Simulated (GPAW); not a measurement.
# Y3PbC (Pm-3m) in GPAW: convergence with k mesh

Aim: find how far k mesh must go before the results for Y3PbC settle, at LDA. This setting moves, with any that are tied to it; all else stays.

Program: GPAW 26.7.0. These are calculated values, not measurements. Logs are shortened: lines on timing, memory, paths and dates and some standing lists are left out, and cuts for length are marked. The log counts tension as positive stress, the text compression.

## (1) Starting point

Symmetry: Pm-3m, No. 221, cubic system. The conventional cell has a = 4.910 Å, b = 4.910 Å, c = 4.910 Å, α = 90.00°, β = 90.00°, γ = 90.00°. Pb (site symmetry m-3m) is surrounded by 12 Y at 3.47 Å. Y (site symmetry 4/mmm) has 2 C at 2.45 Å as nearest neighbours. Around C (site symmetry m-3m) lie 6 Y at 2.45 Å.

The cell comes from a database or a generator and needn't be the stable form of this composition.

## (2) With k mesh 2 × 2 × 2

File run.py:

```python
from ase.dft.bandgap import bandgap
from ase.io import read, write
from ase.units import GPa
from gpaw import GPAW, PW

atoms = read('Y3PbC.xyz')

calc = GPAW(mode=PW(800),
            xc='LDA',
            kpts={'size': (2, 2, 2), 'gamma': True},
            occupations={'name': 'fermi-dirac', 'width': 0.05},
            nbands=46,
            convergence={'density': 1e-05, 'energy': 1e-05},
            maxiter=100,
            txt='gpaw.txt')
atoms.calc = calc
energy = atoms.get_potential_energy()
forces = atoms.get_forces()
stress = atoms.get_stress()
calc.write('gs.gpw')
write('result.traj', atoms)
print(f'Energy: {energy:.6f} eV')
print('Forces (eV/A):')
print(forces.round(4))
print('Stress (GPa):', (stress / GPa).round(3))
print('Fermi level:', round(calc.get_fermi_level(), 4), 'eV')
print(f'Gap: {bandgap(calc)[0]:.4f} eV, direct: {bandgap(calc, direct=True)[0]:.4f} eV')
```

File Y3PbC.xyz:

```xyz
5
Lattice="4.9095349000 0.0000000000 0.0000000000 0.0000000000 4.9095349000 0.0000000000 0.0000000000 0.0000000000 4.9095349000" Properties=species:S:1:pos:R:3 pbc="T T T"
Pb     0.0000000000      0.0000000000      0.0000000000
Y      2.4547674500      2.4547674500      0.0000000000
Y      0.0000000000      2.4547674500      2.4547674500
Y      2.4547674500      0.0000000000      2.4547674500
C      2.4547674500      2.4547674500      2.4547674500
```

Potentials or basis: the program's PAW data sets (release 1.2.1) made for this functional, pw.

Launch:

```console
$ OMP_NUM_THREADS=1 python run.py
```

gpaw.txt:

```text
__  _  _
 | _ |_)|_||  |
 |__||  | ||/\| - 26.7.0

Input parameters:
  mode=PW(ecut=800.0),
  convergence={'density': 1e-05, 'energy': 1e-05},
  kpts=MonkhorstPack(size=(2, 2, 2), gamma=True),
  maxiter=100,
  nbands=46,
  occupations=Occupations(name='fermi-dirac', width=0.05),
  xc=XC(name='LDA')

Diagonalizing LCAO Hamiltonian
Converting LCAO to pw mode
    .-----------.
   /|           |
  / |           |
 *  |           |
 | Y|    C      |
 |  |           |
 |  .--Y--------.
 | /     Y     /
 |/           /
 Pb----------*

Atoms  # Å, Bohr magnetons
|   | symbol |        x |        y |        z |    initial magnetic moments |
|---|--------|----------|----------|----------|-----------------------------|
| 0 |     Pb | 0.000000 | 0.000000 | 0.000000 | ( 0.0000,  0.0000,  0.0000) |
| 1 |      Y | 2.454767 | 2.454767 | 0.000000 | ( 0.0000,  0.0000,  0.0000) |
| 2 |      Y | 0.000000 | 2.454767 | 2.454767 | ( 0.0000,  0.0000,  0.0000) |
| 3 |      Y | 2.454767 | 0.000000 | 2.454767 | ( 0.0000,  0.0000,  0.0000) |
| 4 |      C | 2.454767 | 2.454767 | 2.454767 | ( 0.0000,  0.0000,  0.0000) |

Unit cell  # Å
| periodic |        x |        y |        z |  lengths |    angles |
|----------|----------|----------|----------|----------|-----------|
|      yes | 4.909535 | 0.000000 | 0.000000 | 4.909535 | 90.000000 |
|      yes | 0.000000 | 4.909535 | 0.000000 | 4.909535 | 90.000000 |
|      yes | 0.000000 | 0.000000 | 4.909535 | 4.909535 | 90.000000 |

Number of symmetries: 48
Symmetry operations  # r_c * U_cc + t_c -> r_c
|    | kind |            matrix            |
|----|------|------------------------------|
|  0 |  E   |  1, 0, 0,  0, 1, 0,  0, 0, 1 |
|  1 |  σ   |  1, 0, 0,  0, 1, 0,  0, 0,-1 |
|  2 |  σ   |  1, 0, 0,  0, 0, 1,  0, 1, 0 |
|  3 |  C4  |  1, 0, 0,  0, 0, 1,  0,-1, 0 |
|  4 |  C4  |  1, 0, 0,  0, 0,-1,  0, 1, 0 |
|  5 |  σ   |  1, 0, 0,  0, 0,-1,  0,-1, 0 |
|  6 |  σ   |  1, 0, 0,  0,-1, 0,  0, 0, 1 |
|  7 |  C2  |  1, 0, 0,  0,-1, 0,  0, 0,-1 |
|  8 |  σ   |  0, 1, 0,  1, 0, 0,  0, 0, 1 |
|  9 |  C2  |  0, 1, 0,  1, 0, 0,  0, 0,-1 |
| 10 |  C3  |  0, 1, 0,  0, 0, 1,  1, 0, 0 |
| 11 |  S6  |  0, 1, 0,  0, 0, 1, -1, 0, 0 |
| 12 |  S6  |  0, 1, 0,  0, 0,-1,  1, 0, 0 |
| 13 |  C3  |  0, 1, 0,  0, 0,-1, -1, 0, 0 |
| 14 |  C4  |  0, 1, 0, -1, 0, 0,  0, 0, 1 |
| 15 |  S4  |  0, 1, 0, -1, 0, 0,  0, 0,-1 |
| 16 |  C3  |  0, 0, 1,  1, 0, 0,  0, 1, 0 |
| 17 |  S6  |  0, 0, 1,  1, 0, 0,  0,-1, 0 |
| 18 |  σ   |  0, 0, 1,  0, 1, 0,  1, 0, 0 |
| 19 |  C4  |  0, 0, 1,  0, 1, 0, -1, 0, 0 |
| 20 |  C2  |  0, 0, 1,  0,-1, 0,  1, 0, 0 |
| 21 |  S4  |  0, 0, 1,  0,-1, 0, -1, 0, 0 |
| 22 |  S6  |  0, 0, 1, -1, 0, 0,  0, 1, 0 |
| 23 |  C3  |  0, 0, 1, -1, 0, 0,  0,-1, 0 |
| 24 |  S6  |  0, 0,-1,  1, 0, 0,  0, 1, 0 |
| 25 |  C3  |  0, 0,-1,  1, 0, 0,  0,-1, 0 |
| 26 |  C4  |  0, 0,-1,  0, 1, 0,  1, 0, 0 |
| 27 |  σ   |  0, 0,-1,  0, 1, 0, -1, 0, 0 |
| 28 |  S4  |  0, 0,-1,  0,-1, 0,  1, 0, 0 |
| 29 |  C2  |  0, 0,-1,  0,-1, 0, -1, 0, 0 |
| 30 |  C3  |  0, 0,-1, -1, 0, 0,  0, 1, 0 |
| 31 |  S6  |  0, 0,-1, -1, 0, 0,  0,-1, 0 |
| 32 |  C4  |  0,-1, 0,  1, 0, 0,  0, 0, 1 |
| 33 |  S4  |  0,-1, 0,  1, 0, 0,  0, 0,-1 |
| 34 |  S6  |  0,-1, 0,  0, 0, 1,  1, 0, 0 |
| 35 |  C3  |  0,-1, 0,  0, 0, 1, -1, 0, 0 |
| 36 |  C3  |  0,-1, 0,  0, 0,-1,  1, 0, 0 |
| 37 |  S6  |  0,-1, 0,  0, 0,-1, -1, 0, 0 |
| 38 |  σ   |  0,-1, 0, -1, 0, 0,  0, 0, 1 |
| 39 |  C2  |  0,-1, 0, -1, 0, 0,  0, 0,-1 |
| 40 |  σ   | -1, 0, 0,  0, 1, 0,  0, 0, 1 |
| 41 |  C2  | -1, 0, 0,  0, 1, 0,  0, 0,-1 |
| 42 |  C2  | -1, 0, 0,  0, 0, 1,  0, 1, 0 |
| 43 |  S4  | -1, 0, 0,  0, 0, 1,  0,-1, 0 |
[... 84 lines left out ...]
    |------|--------|-------------|----------|
    |   4s |  2.000 |     -47.976 |    1.328 |
    |   5s |  2.000 |      -4.228 |    1.328 |
    |   4p |  6.000 |     -27.951 |    1.318 |
    |   5p |  0.000 |      -1.496 |    1.318 |
    |   4d |  1.000 |      -2.645 |    1.286 |
    |    d |        |      24.567 |    1.286 |

    Using partial waves for Y as LCAO basis

  C:
    name:    Carbon
    Z:       6.0
    valence: 4
    core:    2
    charge:  0.0  # [|e|]
    compensation charges:
      type: gauss
      rc: 0.20  # [Å]
      lmax: 2
    cutoffs:
      filter: 1.14  # [Å]
      core: 1.14  # [Å]
    projectors
    | kind |    occ | energy [eV] | rcut [Å] |
    |------|--------|-------------|----------|
    |   2s |  2.000 |     -13.639 |    0.635 |
    |   2p |  2.000 |      -5.414 |    0.635 |
    |    s |        |      13.573 |    0.635 |
    |    p |        |      21.797 |    0.635 |
    |    d |        |       0.000 |    0.635 |

    Using partial waves for C as LCAO basis

Reference energy: -843953.395438  # eV

eigensolver:
  PPCG
  Converge bands: occupied
  niter=2

density mixing:
  MSR1-Mixer
  Pratt-step length: 0.05
  Maximum mixing coefficient: 0.75
  Old densities: 10
  SVD Regularization: 0.005
  Good broyden scale: 1.0
  Trust region scale: 1.0
  Backstep threshold: 4.0
  History deletion threshold: 6.0
  Fourier metric: weight=20.0, sigma=0.015

occupation numbers:
  Fermi-Dirac:
    width: 0.0500  # eV

poisson solver:
  ecut: 6400.0  # eV

xc functional:
  name: None

convergence criteria:
- Maximum integral of absolute [dens]ity change: 1e-05 electrons / valence electron
- Maximum [total energy] change in last 3 cyles: 1e-05 eV / valence electron
- Maximum integral of absolute [eigenst]ate change: 4e-08 eV^2 / valence electron
maximum number of iterations: 100

SCF iterations
|iter     | |      energy | eigst |  dens |
|---------|-|-------------|-------|-------|
|iter:   1| |  -37.683010 | +0.05 |       |
|iter:   2| |  -36.110880 | -1.91 | -1.09 |
|iter:   3| |  -33.405154 | -1.30 | -1.15 |
|iter:   4| |  -33.135768 | -1.92 | -1.50 |
|iter:   5| |  -33.118797 | -2.56 | -1.77 |
|iter:   6| |  -33.107557 | -3.48 | -2.17 |
|iter:   7| |  -33.107852 | -4.61 | -2.69 |
|iter:   8| |  -33.107772c| -5.35 | -3.13 |
|iter:   9| |  -33.107776c| -6.55 | -4.03 |
|iter:  10| |  -33.107775c| -7.51c| -4.47 |
|iter:  11| |  -33.107774c| -8.00c| -5.05c|

Converged in 11 steps
Energy contributions relative to reference atoms: (reference = -843953.395438)

Energy contributions:
  Kinetic:           7.250188
  Coulomb:          -4.998777
  Zero:             -0.524710
  External:          0.000000
  Xc:              -34.822062
  Entropy:          -0.024828
  Spinorbit:         0.000000
  ----------------------------
  Free energy:     -33.120188
  Extrapolated:    -33.107774

dipole moment: (-39.039935, -39.039935, -39.039935)  # |e|*Ang

Fermi level: 7.886
Eigenvalues  # (at kpt = [0.000, 0.000, 0.000])
| band index |      eig [eV] | occ [0-2] |
|------------|---------------|-----------|
|          0 |       -34.443 |     2.000 |
|        ... |               |           |
|         19 |         6.806 |     2.000 |
|         20 |         6.806 |     2.000 |
|         21 |         6.806 |     2.000 |
|         22 |         6.843 |     2.000 |
|         23 |         6.843 |     2.000 |
|         24 |         7.456 |     2.000 |
[... 8 lines left out ...]
|         33 |        10.794 |     0.000 |
|         34 |        12.241 |     0.000 |
|        ... |               |           |
|         45 |        16.652 |     0.000 |

No gap
No difference between direct/indirect transitions

Forces  # eV/Ang
|        x |        y |        z |
|----------|----------|----------|
| -0.00000 | -0.00000 | -0.00000 |  # Pb   0
|  0.00000 |  0.00000 |  0.00000 |  # Y    1
|  0.00000 |  0.00000 |  0.00000 |  # Y    2
|  0.00000 |  0.00000 |  0.00000 |  # Y    3
| -0.00000 | -0.00000 | -0.00000 |  # C    4

Stress tensor  # eV/Ang^3
|        x |        y |        z |
|----------|----------|----------|
| 0.034081 | 0.000000 | 0.000000 |
| 0.000000 | 0.034081 | 0.000000 |
| 0.000000 | 0.000000 | 0.034081 |

# Writing to gs.gpw (mode='')
```

Wall time 30 s (1 thread of Arm Neoverse V1, shared host); peak memory 0.26 GiB.

Results:

```
Free energy            : -33.1202 eV
Pressure               : -5.5 GPa
Band gap on the k mesh : none (metal or under the smearing width)
```

## (3) With k mesh 3 × 3 × 3

Edit run.py of step 2 so:

```diff
@@ -9,3 +9,3 @@
             xc='LDA',
-            kpts={'size': (2, 2, 2), 'gamma': True},
+            kpts={'size': (3, 3, 3), 'gamma': True},
             occupations={'name': 'fermi-dirac', 'width': 0.05},
```

Y3PbC.xyz is that of step 2.

Potentials or basis: the program's PAW data sets (release 1.2.1) made for this functional, pw.

Launch:

```console
$ OMP_NUM_THREADS=1 python run.py
```

Wall time 32 s (1 thread of Arm Neoverse V1, shared host); peak memory 0.26 GiB.

What came out:

```
Free energy            : -33.7354 eV
Pressure               : -5.4 GPa
Band gap on the k mesh : none (metal or under the smearing width)
```

## (4) With k mesh 4 × 4 × 4

Edit run.py of step 3 so:

```diff
@@ -9,3 +9,3 @@
             xc='LDA',
-            kpts={'size': (3, 3, 3), 'gamma': True},
+            kpts={'size': (4, 4, 4), 'gamma': True},
             occupations={'name': 'fermi-dirac', 'width': 0.05},
```

Y3PbC.xyz is that of step 3.

Launch:

```console
$ OMP_NUM_THREADS=1 python run.py
```

It took 70 s on 1 thread of Arm Neoverse V1, shared host; peak memory 0.29 GiB.

The run converged. Its results:

```
Free energy            : -33.7044 eV
Pressure               : -5.1 GPa
Band gap on the k mesh : none (metal or under the smearing width)
```

## (5) With k mesh 5 × 5 × 5

Edit run.py of step 4 so:

```diff
@@ -9,3 +9,3 @@
             xc='LDA',
-            kpts={'size': (4, 4, 4), 'gamma': True},
+            kpts={'size': (5, 5, 5), 'gamma': True},
             occupations={'name': 'fermi-dirac', 'width': 0.05},
```

Y3PbC.xyz is that of step 4.

Launch:

```console
$ OMP_NUM_THREADS=1 python run.py
```

Run time: 70 s. Hardware: 1 thread of Arm Neoverse V1, shared host; peak memory 0.29 GiB.

It converged, with:

```yaml
Free_energy: -33.7025 eV
Pressure: -5.0 GPa
Band_gap_on_the_k_mesh: none (metal or under the smearing width)
```

## (6) With k mesh 6 × 6 × 6

Edit run.py of step 5 so:

```diff
@@ -9,3 +9,3 @@
             xc='LDA',
-            kpts={'size': (5, 5, 5), 'gamma': True},
+            kpts={'size': (6, 6, 6), 'gamma': True},
             occupations={'name': 'fermi-dirac', 'width': 0.05},
```

Y3PbC.xyz is that of step 5.

Potentials or basis: the program's PAW data sets (release 1.2.1) made for this functional, pw.

Launch:

```console
$ OMP_NUM_THREADS=1 python run.py
```

It took 2.3 min on 1 thread of Arm Neoverse V1, shared host; peak memory 0.34 GiB.

Results (log left out):

* Free energy: -33.6953 eV
* Pressure: -5.0 GPa
* Band gap on the k mesh: none (metal or under the smearing width)

## (7) With k mesh 7 × 7 × 7

Edit run.py of step 6 so:

```diff
@@ -9,3 +9,3 @@
             xc='LDA',
-            kpts={'size': (6, 6, 6), 'gamma': True},
+            kpts={'size': (7, 7, 7), 'gamma': True},
             occupations={'name': 'fermi-dirac', 'width': 0.05},
```

Y3PbC.xyz is that of step 6.

Launch:

```console
$ OMP_NUM_THREADS=1 python run.py
```

It took 2.3 min on 1 thread of Arm Neoverse V1, shared host; peak memory 0.34 GiB.

It converged, with:

```yaml
Free_energy: -33.6988 eV
Pressure: -5.1 GPa
Band_gap_on_the_k_mesh: none (metal or under the smearing width)
```

## (8) The series at a glance

| k mesh | energy less the tightest run, at zero smearing (meV/atom) | pressure (GPa) | SCF cycles | CPU time (s) | peak memory (GiB) |
| --- | --- | --- | --- | --- | --- |
| 2 × 2 × 2 | 116.40 | -5.46 | 11 | 30 | 0.26 |
| 3 × 3 × 3 | -8.38 | -5.39 | 12 | 32 | 0.26 |
| 4 × 4 × 4 | -0.68 | -5.11 | 11 | 70 | 0.29 |
| 5 × 5 × 5 | -0.70 | -5.00 | 11 | 70 | 0.29 |
| 6 × 6 × 6 | 1.02 | -5.02 | 11 | 140 | 0.34 |
| 7 × 7 × 7 | 0.00 | -5.09 | 12 | 140 | 0.34 |

Against the tightest run, the pressure stays within 0.1 GPa from 4 × 4 × 4 on. Not settled before the last step: the energy (to 1 meV/atom). Meshes of other sizes hit other points, so gaps and Fermi surfaces needn't settle smoothly. The tightest run that finished is the yardstick and may itself not be fully converged.
